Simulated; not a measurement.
**Mn23C6: a trial structure relaxed**

Where does Mn23C6 go from the start given, structure listed in a database for this formula (Fm-3m, No. 225)?

Method: DFT PBE, scalar-relativistic, plane waves, PAW.

### Step 1. The structure to begin with

The structure is cubic, space group Fm-3m (No. 225). Conventional cell: a = 10.496 Å, b = 10.496 Å, c = 10.496 Å, α = 90.00°, β = 90.00°, γ = 90.00°. Mn (site symmetry m-3m) has 12 Mn at 2.48 Å as nearest neighbours. Mn (site symmetry -43m) has 4 Mn at 2.40 Å as nearest neighbours. Mn (site symmetry 3m) is surrounded by 3 C at 2.08 Å. Mn (site symmetry mm2) is surrounded by 2 C at 2.09 Å. C (site symmetry 4mm) has 8 Mn at 2.08 to 2.09 Å as nearest neighbours.

As a file:

```
Mn C
1.0
     0.00000    5.24810    5.24810
     5.24810    0.00000    5.24810
     5.24810    5.24810    0.00000
Mn C
23 6
Direct
  0.50000 0.50000 0.50000
  0.75000 0.75000 0.75000
  0.25000 0.25000 0.25000
  0.88212 0.88212 0.88212
  0.64635 0.11788 0.11788
  0.11788 0.64635 0.11788
  0.11788 0.11788 0.64635
  0.88212 0.35365 0.88212
  0.88212 0.88212 0.35365
  0.35365 0.88212 0.88212
  0.11788 0.11788 0.11788
  0.50000 0.83368 0.50000
  0.83368 0.50000 0.50000
  0.50000 0.83368 0.16632
  0.16632 0.50000 0.83368
  0.83368 0.50000 0.16632
  0.50000 0.50000 0.83368
  0.16632 0.83368 0.50000
  0.50000 0.16632 0.83368
  0.50000 0.50000 0.16632
  0.83368 0.16632 0.50000
  0.16632 0.50000 0.50000
  0.50000 0.16632 0.50000
  0.77526 0.22474 0.77526
  0.77526 0.22474 0.22474
  0.22474 0.77526 0.77526
  0.22474 0.22474 0.77526
  0.77526 0.77526 0.22474
  0.22474 0.77526 0.22474
```

### Step 2. A first look at the start

Input file input.yaml:

```yaml
crystal:
  lattice:
    - [0.0, 5.2480996514, 5.2480996514]
    - [5.2480996514, 0.0, 5.2480996514]
    - [5.2480996514, 5.2480996514, 0.0]
  atoms:
    - { symbol: Mn, position: [0.5, 0.5, 0.5], spin: 4.0 }
    - { symbol: Mn, position: [0.75, 0.75, 0.75], spin: 4.0 }
    - { symbol: Mn, position: [0.25, 0.25, 0.25], spin: 4.0 }
    - { symbol: Mn, position: [0.88211786, 0.88211786, 0.88211786], spin: 4.0 }
    - { symbol: Mn, position: [0.64635359, 0.11788214, 0.11788214], spin: 4.0 }
    - { symbol: Mn, position: [0.11788214, 0.64635359, 0.11788214], spin: 4.0 }
    - { symbol: Mn, position: [0.11788214, 0.11788214, 0.64635359], spin: 4.0 }
    - { symbol: Mn, position: [0.88211786, 0.35364641, 0.88211786], spin: 4.0 }
    - { symbol: Mn, position: [0.88211786, 0.88211786, 0.35364641], spin: 4.0 }
    - { symbol: Mn, position: [0.35364641, 0.88211786, 0.88211786], spin: 4.0 }
    - { symbol: Mn, position: [0.11788214, 0.11788214, 0.11788214], spin: 4.0 }
    - { symbol: Mn, position: [0.5, 0.83368068, 0.5], spin: 4.0 }
    - { symbol: Mn, position: [0.83368068, 0.5, 0.5], spin: 4.0 }
    - { symbol: Mn, position: [0.5, 0.83368068, 0.16631932], spin: 4.0 }
    - { symbol: Mn, position: [0.16631932, 0.5, 0.83368068], spin: 4.0 }
    - { symbol: Mn, position: [0.83368068, 0.5, 0.16631932], spin: 4.0 }
    - { symbol: Mn, position: [0.5, 0.5, 0.83368068], spin: 4.0 }
    - { symbol: Mn, position: [0.16631932, 0.83368068, 0.5], spin: 4.0 }
    - { symbol: Mn, position: [0.5, 0.16631932, 0.83368068], spin: 4.0 }
    - { symbol: Mn, position: [0.5, 0.5, 0.16631932], spin: 4.0 }
    - { symbol: Mn, position: [0.83368068, 0.16631932, 0.5], spin: 4.0 }
    - { symbol: Mn, position: [0.16631932, 0.5, 0.5], spin: 4.0 }
    - { symbol: Mn, position: [0.5, 0.16631932, 0.5], spin: 4.0 }
    - { symbol: C, position: [0.77525994, 0.22474006, 0.77525994] }
    - { symbol: C, position: [0.77525994, 0.22474006, 0.22474006] }
    - { symbol: C, position: [0.22474006, 0.77525994, 0.77525994] }
    - { symbol: C, position: [0.22474006, 0.22474006, 0.77525994] }
    - { symbol: C, position: [0.77525994, 0.77525994, 0.22474006] }
    - { symbol: C, position: [0.22474006, 0.77525994, 0.22474006] }
basis:
  ecutwfc: 420
kpoints:
  mp_grid: { grid: [4, 4, 4] }
hamiltonian:
  xc: pbe
scf:
  occupations: { method: gaussian, width: 0.1 }
  lower_state_search: "off"
output:
  forces: true
  stress: true
  eigenvalues: true
  populations: true
magnetization:
  spin_polarized: true
```

The run is started by

```sh
$ dft run input.yaml --threads 4 --pin off --max-ram 10240MiB --backend cpu --events-out ev --progress --plain --runs-dir out
```

What it wrote:

```text
Warning: RAYON_NUM_THREADS=4 ignored (pool sized by the plan → 4); use --threads N
Engine: dft, x86_64-unknown-linux-gnu
Pseudopotentials: kind: paw
Pseudopotential: Mn, paw, valence charge 15, recommended cutoff 420 eV (normal), Mn.paw
Pseudopotential: C, paw, valence charge 4, recommended cutoff 420 eV (normal), C.paw
Functional definition: PBE
  parameter kappa = 0.804
  parameter beta = 0.06672455060314922
  exchange = pbe_x(kappa = kappa, mu = beta*pi^2/3)
  correlation = pbe_c(beta = beta)
Crystal: 29 atoms, lattice volume = 289.092 Å³
Basis set: ecut = 420 eV, 5673 PW (Γ), exchange–correlation on 100×100×100 points (8 copies of the dense FFT grid, shifted against one another)
Bands: 277, of which v1, the nominal top of the filled ones, is band 185 counted from 1 (184 counted from 0)
Symmetry: 48 space group operations
Space group: Fm-3m (ITA 225), of the structure as read, at distance tolerance 6.6e-5 Å
Magnetic group: BNS 225.116 (UNI 1618), of the structure as read, at distance tolerance 6.6e-5 Å
k-points: 8 of 64
Non-local potential: Mn, projectors of the file, l = 0: 3, l = 1: 2, l = 2: 3, l = 3: 1
Non-local potential: C, projectors of the file, l = 0: 2, l = 1: 2, l = 2: 1
PAW form: soft (Blöchl's): semilocal exchange-correlation on the pseudo side does not see the compensation charge
PAW one-centre angular grid: Mn, 590 points (default); XC on 64 Gauss nodes
PAW one-centre angular grid: C, 110 points (default); XC on 64 Gauss nodes
Initial density: superposition of atomic densities (chi_scale 0.1, normalization cell, long waves kept (reshape's long-wave potential 0.12 eV rms))
Starting moments: Σ|m| = 92 μB on 23 of 29 sites
Initial wavefunctions: pseudopotential atomic-orbital guess
Functional: x = pbe(κ = 0.804, μ = 0.2195149727645171), c = pbe(β = 0.06672455060314922)
SCF iter   1: F=—  HF=-91164.818131 eV  |F-HF|=—  |Δ(HF+E_count)|=         —  Δρ=1.38e-1 (↑1.38e-1 ↓1.21e-1)  dr2=7.65e1  dr2_m=3.62e1  M=57.481 μB ∫|m|=60.463 μB  β_m=0.30  ethr=3.10e-3  ⟨swp⟩=4.2  Hψ=13286  notcnv=0  defer=210
preconditioner: auto → Kerker (q_TF=auto, 2.842 Å⁻¹)  [metal: Δε(μ)=0.009 eV  Ē_g=9.251 eV  σ=0.100 eV  W_gap=0.05  n_scr=112 (ndim 8)  ℏωp=29.7 eV  f_vac=0.000  D(μ)=36.67/eV (n_scr^D=536)]
spin=Collinear: Kerker preconditioning applied to the charge; magnetization (m = ρ↑ − ρ↓) channel mixes plain (no charge-response kernel on spin).
SCF iter   2: F=—  HF=-91165.776027 eV  |F-HF|=—  |Δ(HF+E_count)|=   9.58e-1  Δρ=1.46e-1 (↑1.46e-1 ↓1.31e-1)  dr2=6.21e1  dr2_m=3.84e1  M=56.648 μB ∫|m|=59.821 μB  β_m=0.30  ethr=3.10e-3  ⟨swp⟩=3.1  Hψ=7518  notcnv=0  defer=693
Mixer restart at iter 2: flushing history
spin-set hold released at iteration 2 (the charge has settled, or the pull on large starting moments outlasts its swing): the magnetisation degrees of freedom join the quasi-Newton model from the next iteration; the mixer history was flushed
SCF iter   3: F=—  HF=-91172.335266 eV  |F-HF|=—  |Δ(HF+E_count)|=    6.56e0  Δρ=1.53e-1 (↑1.53e-1 ↓1.24e-1)  dr2=1.74e2  dr2_m=2.94e1  M=51.937 μB ∫|m|=55.437 μB  β_m=0.32  ethr=3.10e-3  ⟨swp⟩=3.7  Hψ=8357  notcnv=0  defer=694
SCF iter   4: F=—  HF=-91174.808209 eV  |F-HF|=—  |Δ(HF+E_count)|=    2.47e0  Δρ=1.57e-1 (↑1.57e-1 ↓1.11e-1)  dr2=1.38e2  dr2_m=2.60e1  M=48.599 μB ∫|m|=51.860 μB  β_m=0.05  ethr=3.10e-3  ⟨swp⟩=3.1  Hψ=8585  notcnv=0  defer=695
SCF iter   5: F=—  HF=-91171.411036 eV  |F-HF|=—  |Δ(HF+E_count)|=    3.40e0  Δρ=8.62e-2 (↑8.62e-2 ↓7.65e-2)  dr2=2.22e0  dr2_m=1.71e1  M=46.582 μB ∫|m|=50.159 μB  β_m=0.06  ethr=3.10e-3  ⟨swp⟩=3.1  Hψ=6127  notcnv=0  defer=693
SCF iter   6: F=—  HF=-91174.991815 eV  |F-HF|=—  |Δ(HF+E_count)|=    3.58e0  Δρ=6.75e-2 (↑6.75e-2 ↓5.93e-2)  dr2=2.05e0  dr2_m=1.03e1  M=39.539 μB ∫|m|=43.202 μB  β_m=0.11  ethr=6.03e-4  ⟨swp⟩=2.0  Hψ=5876  notcnv=0  defer=698
SCF iter   7: F=—  HF=-91178.978294 eV  |F-HF|=—  |Δ(HF+E_count)|=    3.99e0  Δρ=3.26e-2 (↑3.26e-2 ↓3.21e-2)  dr2=8.03e-1  dr2_m=2.57e0  M=25.763 μB ∫|m|=29.265 μB  β_m=0.28  ethr=5.54e-4  ⟨swp⟩=2.5  Hψ=6318  notcnv=0  defer=698
SCF iter   8: F=—  HF=-91179.904145 eV  |F-HF|=—  |Δ(HF+E_count)|=   9.26e-1  Δρ=2.35e-2 (↑2.35e-2 ↓1.97e-2)  dr2=2.63e0  dr2_m=7.81e-1  M=17.413 μB ∫|m|=20.480 μB  β_m=0.47  ethr=2.18e-4  ⟨swp⟩=2.2  Hψ=7218  notcnv=0  defer=694
SCF iter   9: F=—  HF=-91180.447898 eV  |F-HF|=—  |Δ(HF+E_count)|=   5.44e-1  Δρ=2.70e-2 (↑2.70e-2 ↓2.26e-2)  dr2=8.03e0  dr2_m=3.10e-1  M=16.002 μB ∫|m|=18.377 μB  β_m=0.45  ethr=2.18e-4  ⟨swp⟩=2.8  Hψ=7207  notcnv=0  defer=697  recentre
[... 22 lines left out ...]
SCF iter  32: F=—  HF=-91180.900591 eV  |F-HF|=—  |Δ(HF+E_count)|=   1.57e-1  Δρ=8.07e-3 (↑8.07e-3 ↓6.90e-3)  dr2=3.53e-2  dr2_m=1.43e-1  M=17.387 μB ∫|m|=23.504 μB  β_m=1.00  ethr=3.02e-6  ⟨swp⟩=2.8  Hψ=8027  notcnv=0  defer=695
SCF iter  33: F=—  HF=-91181.243233 eV  |F-HF|=—  |Δ(HF+E_count)|=   3.43e-1  Δρ=1.53e-2 (↑1.53e-2 ↓1.18e-2)  dr2=9.99e-1  dr2_m=3.17e-1  M=16.433 μB ∫|m|=26.887 μB  ethr=2.71e-7  ⟨swp⟩=8.3  Hψ=31758  notcnv=0
Mixer restart at iter 33: flushing history
iteration 33: the SCF's residuals had fallen too slowly under its mixing. It goes on by minimising its free energy, and can end on another state than longer mixing would; under `scf.algorithm: density_mixing` no SCF does so, but by `scf.convergence.dm_fallback`
SCF iter  34: F=—  HF=-91181.517955 eV  |F-HF|=—  |Δ(HF+E_count)|=   2.75e-1  Δρ=1.42e-2 (↑8.66e-3 ↓1.42e-2)  dr2=5.73e-1  dr2_m=2.67e-1  M=15.066 μB ∫|m|=28.111 μB  ethr=2.71e-7  ⟨swp⟩=7.6  Hψ=33670  notcnv=0
SCF iter  35: F=—  HF=-91181.683884 eV  |F-HF|=—  |Δ(HF+E_count)|=   1.66e-1  Δρ=2.83e-3 (↑2.14e-3 ↓2.83e-3)  dr2=9.63e-2  dr2_m=9.85e-4  M=14.483 μB ∫|m|=30.189 μB  ethr=2.71e-7  ⟨swp⟩=6.9  Hψ=26809  notcnv=0
SCF iter  36: F=—  HF=-91181.679144 eV  |F-HF|=—  |Δ(HF+E_count)|=   4.74e-3  Δρ=4.50e-4 (↑3.99e-4 ↓4.50e-4)  dr2=3.58e-3  dr2_m=1.47e-5  M=14.457 μB ∫|m|=30.277 μB  ethr=2.71e-7  ⟨swp⟩=4.3  Hψ=22504  notcnv=0
SCF iter  37: F=—  HF=-91181.679005 eV  |F-HF|=—  |Δ(HF+E_count)|=   1.39e-4  Δρ=3.62e-5 (↑3.62e-5 ↓3.52e-5)  dr2=2.50e-5  dr2_m=1.31e-7  M=14.451 μB ∫|m|=30.285 μB  ethr=2.71e-7  ⟨swp⟩=3.2  Hψ=14230  notcnv=0
SCF iter  38: F=—  HF=-91181.679004 eV  |F-HF|=—  |Δ(HF+E_count)|=   1.34e-6  Δρ=3.36e-6 (↑2.65e-6 ↓3.36e-6)  dr2=1.14e-7  dr2_m=3.50e-9  M=14.451 μB ∫|m|=30.287 μB  ethr=6.77e-9  ⟨swp⟩=2.0  Hψ=10563  notcnv=0
SCF iter  39: F=-91181.679004 eV  HF=-91181.679004 eV  |F-HF|=6.26e-10  |Δ(HF+E_count)|=   2.08e-9  Δρ=3.02e-7 (↑2.79e-7 ↓3.02e-7)  dr2=6.36e-10  dr2_m=2.87e-11  M=14.450 μB ∫|m|=30.287 μB  ethr=2.71e-11  ⟨swp⟩=2.6  Hψ=12558  notcnv=0
SCF iter  40: F=-91181.679004 eV  HF=-91181.679004 eV  |F-HF|=6.55e-10  |Δ(HF+E_count)|=  1.46e-11  Δρ=3.04e-7 (↑2.80e-7 ↓3.04e-7)  dr2=6.41e-10  dr2_m=2.91e-11  M=14.450 μB ∫|m|=30.287 μB  ethr=1.00e-12  ⟨swp⟩=1.8  Hψ=11903  notcnv=0
SCF 1 converged in 40 iterations: F = -91181.679004 eV  dr2 = 6.41e-10
SCF converged after 40 iterations
Magnetization: 14.4504 μB (191.7252 up, 177.2748 down)
Absolute magnetization: 30.2873 μB (∫|ρ↑−ρ↓|, with the PAW one-centre terms)
Spin contamination: 5.5902 ħ² per cell (⟨S²⟩ above its minimum at these occupations)
Per-site moments (μB) at R_I (Å): [(-1.7621130688589097, 1.0215793026301487), (-2.5251232606728498, 0.9907821815171644), (-2.525123260672849, 0.9907821815171646), (1.419007873412069, 0.8573537437239939), (1.419007873412071, 0.8573537437239935), (1.4190078734120695, 0.8573537437239935), (1.4190078734120706, 0.8573537437239935), (1.4190078734120704, 0.8573537437239942), (1.419007873412071, 0.8573537437239942), (1.419007873412071, 0.8573537437239942), (1.419007873412071, 0.8573537437239944), (0.7327327746932158, 0.8614926222362592), (0.732732774693215, 0.8614926222362592), (0.7327327746932149, 0.8614926222362584), (0.7327327746932151, 0.8614926222362584), (0.7327327746932153, 0.8614926222362584), (0.7327327746932151, 0.8614926222362592), (0.7327327746932151, 0.8614926222362584), (0.7327327746932149, 0.8614926222362584), (0.7327327746932151, 0.8614926222362589), (0.7327327746932152, 0.8614926222362584), (0.7327327746932144, 0.8614926222362589), (0.732732774693215, 0.8614926222362589), (-0.08857582700350111, 0.8573537437239939), (-0.08857582700350052, 0.8573537437239935), (-0.08857582700350071, 0.8573537437239939), (-0.08857582700350043, 0.8573537437239935), (-0.0885758270035006, 0.8573537437239941), (-0.08857582700350043, 0.8573537437239935)]
Free energy (F): -91181.679004 eV
Harris-Foulkes:  -91181.679004 eV  (|F-HF|=6.55e-10)
Internal energy: -91181.537041 eV  (E = F + TS)
E sigma→0 (E₀):  -91181.608022 eV
Entropy (-TS):   -0.141963 eV (-4.895 meV/atom)
Fermi energy:    19.147849 eV
--- Per-component energies (eV) ---
  E_band       = -3842.973937
  E_kinetic    = 7605.478651
  E_local      = -38614.327272  (includes V_loc(G=0)·N_el)
  E_nonlocal   = 5628.943047
  E_hartree    = 16053.574931
  E_xc         = -2942.523931
  E_vxc        = -3758.817312  (∫ρ·V_xc dr)
  E_paw        = -30434.261549  (= ΣΔE_a)
  E_vpaw       = -6811.396934  (= ΣTr[D̂ρ^β])
  E_aug_tail   = -0.000185  (compensation charges beyond the density's cutoff)
  E_ewald      = -48478.420734
  E_smearing   = -0.141963  (= −TS)
  E_closure    = 0.000000  (closes the sum)
  Σ components = -91181.679004   (vs F -91181.679004, Δ=0.00e0)
--- Forces (eV/Å), atoms counted from 1 ---
  atom   1  Mn     0.00000000     0.00000000    -0.00000000
  atom   2  Mn     0.00000000     0.00000000     0.00000000
  atom   3  Mn     0.00000000     0.00000000     0.00000000
  atom   4  Mn     0.05986997     0.05986997     0.05986997
  atom   5  Mn    -0.05986997     0.05986997     0.05986997
  atom   6  Mn     0.05986997    -0.05986997     0.05986997
  atom   7  Mn     0.05986997     0.05986997    -0.05986997
  atom   8  Mn    -0.05986997     0.05986997    -0.05986997
  atom   9  Mn    -0.05986997    -0.05986997     0.05986997
  atom  10  Mn     0.05986997    -0.05986997    -0.05986997
  atom  11  Mn    -0.05986997    -0.05986997    -0.05986997
  atom  12  Mn    -0.04968195    -0.00000000    -0.04968195
  atom  13  Mn     0.00000000    -0.04968195    -0.04968195
  atom  14  Mn     0.00000000     0.04968195    -0.04968195
  atom  15  Mn    -0.04968195    -0.00000000     0.04968195
  atom  16  Mn     0.04968195    -0.00000000    -0.04968195
  atom  17  Mn    -0.04968195    -0.04968195    -0.00000000
  atom  18  Mn    -0.04968195     0.04968195    -0.00000000
  atom  19  Mn    -0.00000000    -0.04968195     0.04968195
  atom  20  Mn     0.04968195     0.04968195    -0.00000000
  atom  21  Mn     0.04968195    -0.04968195    -0.00000000
  atom  22  Mn     0.00000000     0.04968195     0.04968195
  atom  23  Mn     0.04968195     0.00000000     0.04968195
  atom  24  C      0.00000000     0.04953319     0.00000000
  atom  25  C     -0.04953319    -0.00000000    -0.00000000
  atom  26  C      0.04953319     0.00000000     0.00000000
  atom  27  C     -0.00000000    -0.00000000    -0.04953319
  atom  28  C     -0.00000000     0.00000000     0.04953319
  atom  29  C      0.00000000    -0.04953319     0.00000000
  max |Σ_I F_I| component: 1.18e-16 eV/Å
--- Stress (GPa, compression-positive) ---
       -6.790906      -0.000000      -0.000000
        0.000000      -6.790906      -0.000000
       -0.000000      -0.000000      -6.790906
  P = ⅓ Tr σ = -6.7909 GPa (-67.909 kbar)
--- Band table (eV; the first three rows and the last of 16) ---
  k-point 0 ↑: bands = ["-61.0584", "-61.0287", "-61.0287", "-61.0287", "-61.0029", "-61.0029", "-61.0029", "-60.9767", "-60.6235", "-60.5723", "-60.5723", "-60.5723", "-60.5713", "-60.5713", "-60.5713", "-60.5466", "-60.5466", "-60.5200", "-60.5200", "-60.5200", "-58.9010", "-58.7453", "-58.7452", "-29.9314", "-29.9314", "-29.9312", "-29.9094", "-29.9094", "-29.9094", "-29.9057", "-29.9057", "-29.9057", "-29.8665", "-29.8665", "-29.8665", "-29.7359", "-29.7359", "-29.7359", "-29.7079", "-29.7079", "-29.7079", "-29.6955", "-29.6930", "-29.6930", "-29.6930", "-29.6582", "-29.6582", "-29.5211", "-29.5211", "-29.5178", "-29.5178", "-29.5178", "-29.5142", "-29.4634", "-29.4532", "-29.4532", "-29.4532", "-29.4231", "-29.4231", "-29.4231", "-29.3572", "-29.3572", "-29.3572", "-29.3519", "-29.3519", "-29.3519", "-29.2820", "-29.2689", "-29.2689", "-29.2611", "-29.2611", "-29.2611", "-29.1434", "-29.1434", "-29.1396", "-29.1396", "-29.1396", "-29.1041", "-29.1041", "-29.1041", "-29.1034", "-29.1034", "-29.1034", "-27.6892", "-27.6892", "-27.6892", "-27.5207", "-27.5207", "-27.5207", "-27.5206", "-27.5206", "-27.5206", "5.7936", "7.0361", "7.0361", "7.0361", "7.5338", "7.5338", "12.1832", "12.1832", "12.1832", "12.2774", "12.3063", "12.3063", "12.3063", "13.0755", "13.4522", "13.4522", "14.0374", "14.0374", "14.0374", "14.1854", "14.1854", "14.1854", "14.4397", "14.6265", "14.6265", "14.6265", "14.8685", "15.2277", "15.2277", "15.2277", "15.5366", "15.5366", "15.5366", "15.8128", "15.8128", "15.9548", "15.9548", "15.9548", "16.0432", "16.0432", "16.0432", "16.2041", "16.2041", "16.2414", "16.2414", "16.3557", "16.3557", "16.3557", "16.4158", "16.4876", "16.4876", "16.4876", "16.6391", "16.6391", "16.6391", "16.7507", "16.7507", "16.7507", "16.7658", "16.7658", "16.7761", "16.9530", "16.9530", "16.9530", "17.2401", "17.2401", "17.2401", "17.3267", "17.3267", "17.4149", "17.4149", "17.4149", "17.7091", "17.7091", "17.7091", "17.9523", "17.9523", "17.9523", "18.1266", "18.2011", "18.2011", "18.2011", "18.3625", "18.3625", "18.3625", "18.5438", "18.5438", "18.5438", "18.6015", "18.6289", "18.6289", "18.7197", "18.7197", "18.7197", "18.9891", "18.9891", "18.9891", "19.1087", "19.1087", "19.1087", "19.1429", "19.1429", "19.6230", "19.7185", "19.7185", "19.7185", "19.8271", "19.8271", "19.8271", "19.8560", "19.8560", "19.8560", "19.9828", "19.9828", "20.1327", "20.1327", "20.1327", "20.1434", "20.3937", "20.3937", "20.5004", "20.5004", "20.5004", "20.5158", "20.5158", "20.5158", "20.5866", "20.5866", "20.5885", "20.5885", "21.1244", "21.1244", "21.1244", "21.4335", "21.4335", "21.4335", "21.8399", "21.8399", "21.8399", "21.9172", "21.9172", "23.2613", "24.0585", "24.0585", "24.0585", "24.2038", "24.2038", "24.3728", "24.3728", "24.3728", "24.9601", "24.9601", "24.9601", "26.0236", "26.0236", "26.0236", "26.0628", "28.7055", "28.7130", "28.7130", "28.7130", "29.1232", "29.1232", "29.1232", "29.9548", "29.9548", "30.0175", "30.3107", "30.3107", "30.3107", "30.5634", "30.5634", "30.5634", "30.8694", "30.8694", "30.8694", "31.4550", "31.4550", "31.4550", "32.0248", "32.3979", "32.4482", "32.4482", "32.4482", "33.0020"]
[... 3 lines left out ...]
--- Löwdin populations: 29 sites ---
  site symbol       q [e]    m [muB]
     0     Mn     14.7495    -1.9130
     1     Mn     14.6193    -2.7655
     2     Mn     14.6193    -2.7655
     3     Mn     14.5461     1.6210
     4     Mn     14.5461     1.6210
     5     Mn     14.5461     1.6210
     6     Mn     14.5461     1.6210
     7     Mn     14.5461     1.6210
     8     Mn     14.5461     1.6210
     9     Mn     14.5461     1.6210
    10     Mn     14.5461     1.6210
    11     Mn     14.6712     0.8139
    12     Mn     14.6712     0.8139
    13     Mn     14.6712     0.8139
    14     Mn     14.6712     0.8139
    15     Mn     14.6712     0.8139
    16     Mn     14.6712     0.8139
    17     Mn     14.6712     0.8139
    18     Mn     14.6712     0.8139
    19     Mn     14.6712     0.8139
    20     Mn     14.6712     0.8139
    21     Mn     14.6712     0.8139
    22     Mn     14.6712     0.8139
    23      C      4.8462    -0.1297
    24      C      4.8462    -0.1297
    25      C      4.8462    -0.1297
    26      C      4.8462    -0.1297
    27      C      4.8462    -0.1297
    28      C      4.8462    -0.1297
  spilling = 0.009517 (of n_electrons = 369.000000)
```

Wall time 4.9 min (4 threads of Intel Xeon Platinum 8375C at 2.90GHz (Ice Lake), shared host); peak memory 4.8 GiB.

Per atom:

```csv
atom,moment in the atom's sphere (μB),Löwdin electrons
Mn1,-1.76,14.75
Mn2,-2.53,14.62
Mn3,-2.53,14.62
Mn4,1.42,14.55
Mn5,1.42,14.55
Mn6,1.42,14.55
Mn7,1.42,14.55
Mn8,1.42,14.55
Mn9,1.42,14.55
Mn10,1.42,14.55
Mn11,1.42,14.55
Mn12,0.73,14.67
Mn13,0.73,14.67
Mn14,0.73,14.67
Mn15,0.73,14.67
Mn16,0.73,14.67
Mn17,0.73,14.67
Mn18,0.73,14.67
Mn19,0.73,14.67
Mn20,0.73,14.67
Mn21,0.73,14.67
Mn22,0.73,14.67
Mn23,0.73,14.67
C24,-0.09,4.85
C25,-0.09,4.85
C26,-0.09,4.85
C27,-0.09,4.85
C28,-0.09,4.85
C29,-0.09,4.85
```

The Löwdin counts miss 3.51 of the 369 electrons, which the atomic orbitals do not span, so they are no charges.

The probe gives pressure -6.8 GPa, largest force 0.10 eV/Å, gap on this mesh none (metal). With stress or forces this large, a rough relaxation on a coarse mesh goes ahead of the careful one.

(Part 1 of 3 ends here.)
